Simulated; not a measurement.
# C11H14HfO: one molecule under many settings, part 2 of 2

Gaussian basis; the settings change from run to run.

## (8) rPW86-PBE/def2-TZVPP

Set apart from the defaults: atoms shaken by 0.15 Å, D4 dispersion, relativity set to none.

Contents of in.yaml:

```yaml
crystal:
  periodic: [false, false, false]
  atoms:
    - {symbol: C, position_ang: [-1.189238, -2.742583, 0.981610]}
    - {symbol: O, position_ang: [-0.547933, -1.846802, 0.946592]}
    - {symbol: Hf, position_ang: [0.343332, -0.154843, 0.054827]}
    - {symbol: C, position_ang: [-1.345759, 1.138272, -1.138944]}
    - {symbol: C, position_ang: [-0.824651, 1.848306, -0.457118]}
    - {symbol: C, position_ang: [-0.957525, 2.279883, 0.789494]}
    - {symbol: C, position_ang: [-1.910531, 1.288727, 0.914052]}
    - {symbol: C, position_ang: [-2.143049, 0.632010, -0.508326]}
    - {symbol: C, position_ang: [2.164439, 0.886996, -0.724234]}
    - {symbol: C, position_ang: [2.960347, 0.430669, 0.140203]}
    - {symbol: C, position_ang: [2.479200, -1.018587, -0.045807]}
    - {symbol: C, position_ang: [1.562963, -1.364687, -1.363713]}
    - {symbol: C, position_ang: [1.558828, 0.226467, -1.864075]}
    - {symbol: H, position_ang: [-1.512349, -3.356325, 0.780693]}
    - {symbol: H, position_ang: [-2.179106, -2.114169, 1.612237]}
    - {symbol: H, position_ang: [-1.363574, -2.838259, 2.108815]}
    - {symbol: H, position_ang: [1.084140, 0.769509, 1.571763]}
    - {symbol: H, position_ang: [-1.600476, 0.986341, -2.403981]}
    - {symbol: H, position_ang: [0.043268, 2.907652, -1.259491]}
    - {symbol: H, position_ang: [-0.736259, 2.869193, 1.625988]}
    - {symbol: H, position_ang: [-2.670600, 0.996832, 2.140157]}
    - {symbol: H, position_ang: [-2.615495, -0.354163, -0.648967]}
    - {symbol: H, position_ang: [2.068847, 1.873515, -1.153917]}
    - {symbol: H, position_ang: [3.213245, 0.663705, 0.925006]}
    - {symbol: H, position_ang: [2.620481, -2.004126, 0.201733]}
    - {symbol: H, position_ang: [1.202504, -1.979447, -1.910058]}
    - {symbol: H, position_ang: [1.198315, 0.486179, -2.697556]}
basis:
  gaussian: {orbitals: def2-TZVPP}
hamiltonian: {xc: {name: rPW86-PBE}, dispersion: d4, pseudopotentials: {relativity: none}}
```

On the command line:

```sh
> dft run in.yaml --threads 11 --pin off --events-out ev --progress --plain --max-ram 174080MiB --backend cuda --devices 0, --max-vram 75GiB
```

The program printed:

```text
Functional definition: rPW86-PBE
  name "rPW86-PBE"
  cite "Murray, Lee & Langreth, J. Chem. Theory Comput. 5, 2754 (2009) doi:10.1021/ct900365q"
  cite "Perdew, Burke & Ernzerhof, Phys. Rev. Lett. 77, 3865 (1996) doi:10.1103/PhysRevLett.77.3865"
  parent pbe
  exchange = rpw86_x
  correlation = pbe_c
3315 factors; their error is unknown
mean field evaluation 1: about -14929.3232 eV, gradient 1.7e2 eV
mean field evaluation 2: about -14464.9940 eV, gradient 4.2e2 eV
mean field evaluation 4: about -14861.1323 eV, gradient 2.0e2 eV
mean field evaluation 8: about -14997.8120 eV, gradient 2.7e-2 eV
mean field evaluation 16: about -14996.9535 eV, gradient 6.3e0 eV
mean field -14997.75699203 eV, -551.1574036122 hartree, gradient 2.2e-5 eV, S^2 0.000000; 1 other end points of the search recorded, 0 dependent functions left out
reference -14997.75716306 eV, -551.1574098974 hartree; 50, 50 occupied and 574, 574 virtual orbitals, 3315 factors
Total energy: -14998.74674880 eV, -551.1937765029 hartree
```

Run time: 5.5 s. Hardware: 1 × H100 with 11 threads of AMD EPYC 7R13, shared host.

## (9) B2PLYP/def2-TZVP

This run has relativity set to scalar, the search for lower states set to light.

Contents of in.yaml:

```yaml
crystal:
  periodic: [false, false, false]
  atoms:
    - {symbol: C, position_ang: [-1.429457, -2.567733, 1.324707]}
    - {symbol: O, position_ang: [-0.467465, -1.677592, 0.889959]}
    - {symbol: Hf, position_ang: [0.196481, 0.034667, 0.269345]}
    - {symbol: C, position_ang: [-1.437194, 1.223277, -1.205131]}
    - {symbol: C, position_ang: [-0.762895, 2.239499, -0.486516]}
    - {symbol: C, position_ang: [-1.114893, 2.120312, 0.871510]}
    - {symbol: C, position_ang: [-2.017915, 1.039720, 0.993369]}
    - {symbol: C, position_ang: [-2.225628, 0.496244, -0.286819]}
    - {symbol: C, position_ang: [2.237512, 0.966417, -0.957004]}
    - {symbol: C, position_ang: [2.730725, 0.170801, 0.098605]}
    - {symbol: C, position_ang: [2.369317, -1.168681, -0.161285]}
    - {symbol: C, position_ang: [1.646144, -1.200604, -1.370018]}
    - {symbol: C, position_ang: [1.560406, 0.121622, -1.861401]}
    - {symbol: H, position_ang: [-1.489715, -3.436930, 0.657413]}
    - {symbol: H, position_ang: [-2.426226, -2.105189, 1.367618]}
    - {symbol: H, position_ang: [-1.188187, -2.934079, 2.329452]}
    - {symbol: H, position_ang: [0.853119, 0.687306, 1.864449]}
    - {symbol: H, position_ang: [-1.396108, 1.061402, -2.271784]}
    - {symbol: H, position_ang: [-0.094699, 2.975682, -0.907113]}
    - {symbol: H, position_ang: [-0.758827, 2.740339, 1.678535]}
    - {symbol: H, position_ang: [-2.444810, 0.675132, 1.916068]}
    - {symbol: H, position_ang: [-2.849849, -0.353213, -0.523638]}
    - {symbol: H, position_ang: [2.350756, 2.036377, -1.048148]}
    - {symbol: H, position_ang: [3.289076, 0.523120, 0.950957]}
    - {symbol: H, position_ang: [2.568174, -2.014751, 0.478996]}
    - {symbol: H, position_ang: [1.218128, -2.078982, -1.830719]}
    - {symbol: H, position_ang: [1.084031, 0.425828, -2.781388]}
basis:
  gaussian: {orbitals: def2-TZVP}
hamiltonian: {xc: {name: B2PLYP}, pseudopotentials: {relativity: scalar}}
scf: {lower_state_search: light}
output: {forces: true}
```

Same command.

The program printed (excerpt; [...] marks lines left out):

```text
Functional definition: B2PLYP
  name "B2PLYP"
  cite "Grimme, J. Chem. Phys. 124, 034108 (2006) doi:10.1063/1.2148954"
  cite "Becke, Phys. Rev. A 38, 3098 (1988) doi:10.1103/PhysRevA.38.3098"
  cite "Lee, Yang & Parr, Phys. Rev. B 37, 785 (1988) doi:10.1103/PhysRevB.37.785"
[...]
3442 factors; integrals over basis functions are off by at most 1.3e-3 eV
[...]
mean field -14966.31635984 eV, -550.0019816904 hartree, gradient 4.4e-6 eV, S^2 0.000000; 0 other end points of the search recorded, 0 dependent functions left out
12 core orbitals not correlated: weight in the atoms' cores, before any rotation towards them, 1.000 or more for the frozen orbitals, at most 0.000 for the correlated occupied ones
reference -14966.31661260 eV, -550.0019909794 hartree; 38, 38 occupied and 446, 446 virtual orbitals, 3442 factors
second order -77.29476684 eV of doubles, -0.00000000 eV of singles
[...]
Atom 17 at    -1.396108     1.061402    -2.271784 Å, force    -0.013974     0.017529     0.064784 eV/Å
Atom 18 at    -0.094699     2.975682    -0.907113 Å, force    -0.048530    -0.038918     0.025686 eV/Å
Atom 19 at    -0.758827     2.740339     1.678535 Å, force    -0.027391    -0.036725    -0.053402 eV/Å
Atom 20 at    -2.444810     0.675132     1.916068 Å, force     0.022217     0.024905    -0.055911 eV/Å
Atom 21 at    -2.849849    -0.353213    -0.523638 Å, force     0.032027     0.057289     0.012256 eV/Å
Atom 22 at     2.350756     2.036377    -1.048148 Å, force     0.001368    -0.065801     0.001539 eV/Å
Atom 23 at     3.289076     0.523120     0.950957 Å, force    -0.032360    -0.023729    -0.057697 eV/Å
Atom 24 at     2.568174    -2.014751     0.478996 Å, force    -0.007601     0.049955    -0.039937 eV/Å
Atom 25 at     1.218128    -2.078982    -1.830719 Å, force     0.030427     0.049911     0.023817 eV/Å
Atom 26 at     1.084031     0.425828    -2.781388 Å, force     0.039271    -0.022072     0.050272 eV/Å
Dipole moment:    -0.218935    -0.049661    -0.308290 e Å
```

It took 9 s on 1 × H100 with 11 threads of AMD EPYC 7R13, shared host; peak host memory 4.4 GiB.

Largest force 0.573 eV/Å, dipole 1.83 D.

## (10) The runs in one table

```csv
level,charge,multiplicity,geometry,functions,energy (eV),time
wB97/x2c-TZVPPall,0,1,scaled,665,-424090.739,8 s
CCSD(T)/def2-SVP,-1,2,relaxed,270,-14933.545,95 s
PBE0-DH/x2c-TZVPPall,0,1,shaken,665,-424007.887,10 s
CCSD(T)/def2-SVP,0,1,shaken,270,-14933.323,14 s
B97M-V/def2-SVPD,0,1,relaxed,390,-14987.682,4.3 s
B2PLYP/ANO-RCC-VTZP,0,1,relaxed,660,-424011.843,41 s
rPW86-PBE/def2-TZVPP,0,1,shaken,624,-14998.747,5.5 s
B2PLYP/def2-TZVP,0,1,relaxed,496,-14987.186,9 s
```

## (11) Summary of results

What follows sums up all 2 parts.

```
                                         quantity                    value
                                             runs                        8
                                         quickest  B97M-V/def2-SVPD, 4.3 s
                                          slowest   CCSD(T)/def2-SVP, 95 s
spread of total energies, same state and geometry              409024.7 eV
                  dipole, same state and geometry           1.82 to 1.83 D
```

What this shows: CCSD(T)/def2-SVP took 22 times as long as B97M-V/def2-SVPD. The jobs differ in tasks and options as well as level. The totals spread over 409025 eV; they can't be compared across methods or bases. At the PBE0-D4/def2-TZVP geometry and in the same state, the sound runs without point charges leave forces up to 0.68 eV/Å (B2PLYP/ANO-RCC-VTZP), against 3.5 eV/Å where the atoms were moved.
